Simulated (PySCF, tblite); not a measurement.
# C8H7FO2: geometry, infrared bands, NMR shifts, spin-spin couplings and electronic excitations

What infrared bands, NMR shifts, spin-spin couplings and electronic excitations should C8H7FO2 (`O=C(O)Cc1ccccc1F`) show?

Computed with tblite 0.8.0 and PySCF 2.14.0, with density-fitted response routines of our own, on a single molecule in the gas phase. Atoms are numbered from 0 throughout.

**1. The molecule as given**

18 atoms, charge 0, multiplicity 1; geometry from: force field or distance geometry start.

Bonds of the start (Å): O0–C1 1.21, C1–O2 1.37, C1–C3 1.51, C3–C4 1.50, C4–C5 1.41, C5–C6 1.39, C6–C7 1.39, C7–C8 1.40, C8–C9 1.39, C9–F10 1.34, C9–C4 1.40, O2–H11 0.97, C3–H12 1.11, C3–H13 1.09, C5–H14 1.10, C6–H15 1.09, C7–H16 1.09, C8–H17 1.09.

**2. Optimising the geometry with GFN2-xTB**

The job: settings as JSON, then the geometry in Å.

```
{"job": {"kind": "relax", "xc": "GFN2-xTB", "basis": "xTB"}, "charge": 0, "multiplicity": 1}
O      2.564200     0.336900    -0.693200
C      2.364400     0.085400     0.474800
O      3.432000    -0.157700     1.300400
C      1.059400     0.027200     1.222800
C     -0.147000     0.018400     0.336400
C     -0.898200     1.184900     0.109800
C     -1.998200     1.167700    -0.746100
C     -2.358500    -0.010900    -1.386800
C     -1.618200    -1.180800    -1.186000
C     -0.527700    -1.151700    -0.330800
F      0.176900    -2.278500    -0.149500
H      4.192300    -0.090600     0.699300
H      1.039100    -0.888700     1.853600
H      1.022400     0.875500     1.911500
H     -0.621800     2.126400     0.603100
H     -2.575900     2.074600    -0.894900
H     -3.221800    -0.024100    -2.054700
H     -1.892400    -2.107700    -1.688000
```

Launch:

```console
$ OMP_NUM_THREADS=2 python probes_run.py task.json out
```

This one command runs all jobs of the session in turn.

**Question.** This job is followed by: GFN2-xTB harmonic vibrations, gas phase; PBE0-D3(BJ)/def2-SVP geometry optimisation, gas phase; GIAO PBE0/pcSseg-1 NMR shielding, non-relativistic, gas phase; B3LYP/pcJ-1 indirect spin-spin coupling, non-relativistic, gas phase; TDDFT PBE0/def2-SVPD, vertical, gas phase, core orbitals frozen in the response; GIAO WP04/pcSseg-2 NMR shielding, non-relativistic, gas phase. What will the session give for the following? strongest single infrared mode (GFN2-xTB); zero-point energy (GFN2-xTB); point group; rotational constants (main isotopes); 13C shifts against TMS (PBE0/pcSseg-1); 1H shifts against TMS (PBE0/pcSseg-1, means over atoms taken as alike); 17O shifts against H2O (PBE0/pcSseg-1); 19F shifts against CFCl3 (PBE0/pcSseg-1); surface potential, 1st and 99th percentile; largest coupling of the table (B3LYP/pcJ-1); lowest singlet (PBE0/def2-SVPD); brightest single state of those computed; lowest triplet; range of the shift of O0.

The runs gave:

| quantity | value |
| --- | --- |
| strongest single infrared mode (GFN2-xTB) | 1803 cm⁻¹, 441 km/mol |
| zero-point energy (GFN2-xTB) | 81.9 kcal/mol |
| point group | C1 |
| rotational constants (main isotopes) | 2.29, 0.75, 0.65 GHz |
| 13C shifts against TMS (PBE0/pcSseg-1) | 174.1, 169.7, 137.0, 135.1, 128.3, 126.8, 120.4, 35.4 ppm |
| 1H shifts against TMS (PBE0/pcSseg-1, means over atoms taken as alike) | 7.44, 7.22, 7.21, 7.20, 5.75, 3.46 ppm |
| 17O shifts against H2O (PBE0/pcSseg-1) | 443.2, 210.2 ppm |
| 19F shifts against CFCl3 (PBE0/pcSseg-1) | -110.4 ppm |
| measured, and computed on the same scale | F10 δ -117.5, -110.4 ppm |
| surface potential, 1st and 99th percentile | -1.74 V and 2.14 V |
| largest coupling of the table (B3LYP/pcJ-1) | 1J(C,F) C9–F10, -313.1 Hz |
| lowest singlet (PBE0/def2-SVPD) | 5.36 eV (231 nm), f = 0.016 |
| brightest single state of those computed | state 8, 6.97 eV, f = 0.358 |
| lowest triplet | 4.05 eV |
| range of the shift of O0 | 423.1 to 443.2 ppm |

All 48 modes are real, so the xTB geometry is a minimum. The strongest single mode, at 1803 cm⁻¹, moves mainly C1 and O0. Unscaled tight-binding wavenumbers are off by several per cent, some by more. Its intensities can rank the bands wrongly. At PBE0/pcSseg-1: Shielding is most anisotropic at O0 (span 647 ppm, paramagnetic term -514 ppm). The one measured 19F shift is missed by +7.1 ppm (computed less measured, unscaled). Vibration, temperature and solvent are missing from the calculation, and it holds one conformer, so part of the miss against the measured shifts is not the functional's. NICS(1)zz of -28 ppm above the planar ring from C4 marks a diatropic (aromatic) ring current. By nearest atom (PBE0/pcSseg-1), the HOMO sits on C6, C9 about 24 % each; C4 14 % and the LUMO on C4, C5, C7 about 19 % each; C8 16 %. Of the pairs tabulated at B3LYP/pcJ-1, C9–F10 couples most strongly (-313.1 Hz; Fermi contact -306.2 Hz). Couplings across rotatable bonds belong to this one conformer; where others are populated, the observed values are averages. The lowest singlet, at 5.36 eV, is HOMO→LUMO 0.66, HOMO−1→LUMO+1 0.31 and is weak; of the 10 states computed, the strongest absorption comes from states 9 to 10 together at 7.06 eV (the last computed, so partners may be missing). The lowest triplet lies 1.31 eV below the lowest singlet (triplets in Tamm-Dancoff, singlets in full TDDFT).

**Sources of the measured values.**

From G. Saielli, R. Bini, A. Bagno, Computational 19F NMR. 2. Organic compounds, RSC Adv. 2014, ESI (exp. from Berger-Braun-Kalinowski 1994 and Everett 1995): 19F shift of F10 against CFCl3 (phase not stated) -117.5 ppm.

Wall-clock times with 18 atoms in the input: PBE0/pcSseg-1 NMR shielding in PySCF, 35 s; TDDFT PBE0/def2-SVPD in PySCF, 60 s; B3LYP/pcJ-1 indirect spin-spin coupling in PySCF, 71 s; WP04/pcSseg-2 NMR shielding in PySCF, 2.1 min; PBE0-D3(BJ)/def2-SVP geometry optimisation in PySCF, 2.4 min. They ran on 2 threads of Intel Xeon Platinum 8488C. Each time covers all that its run computed. The hosts were shared with other jobs.
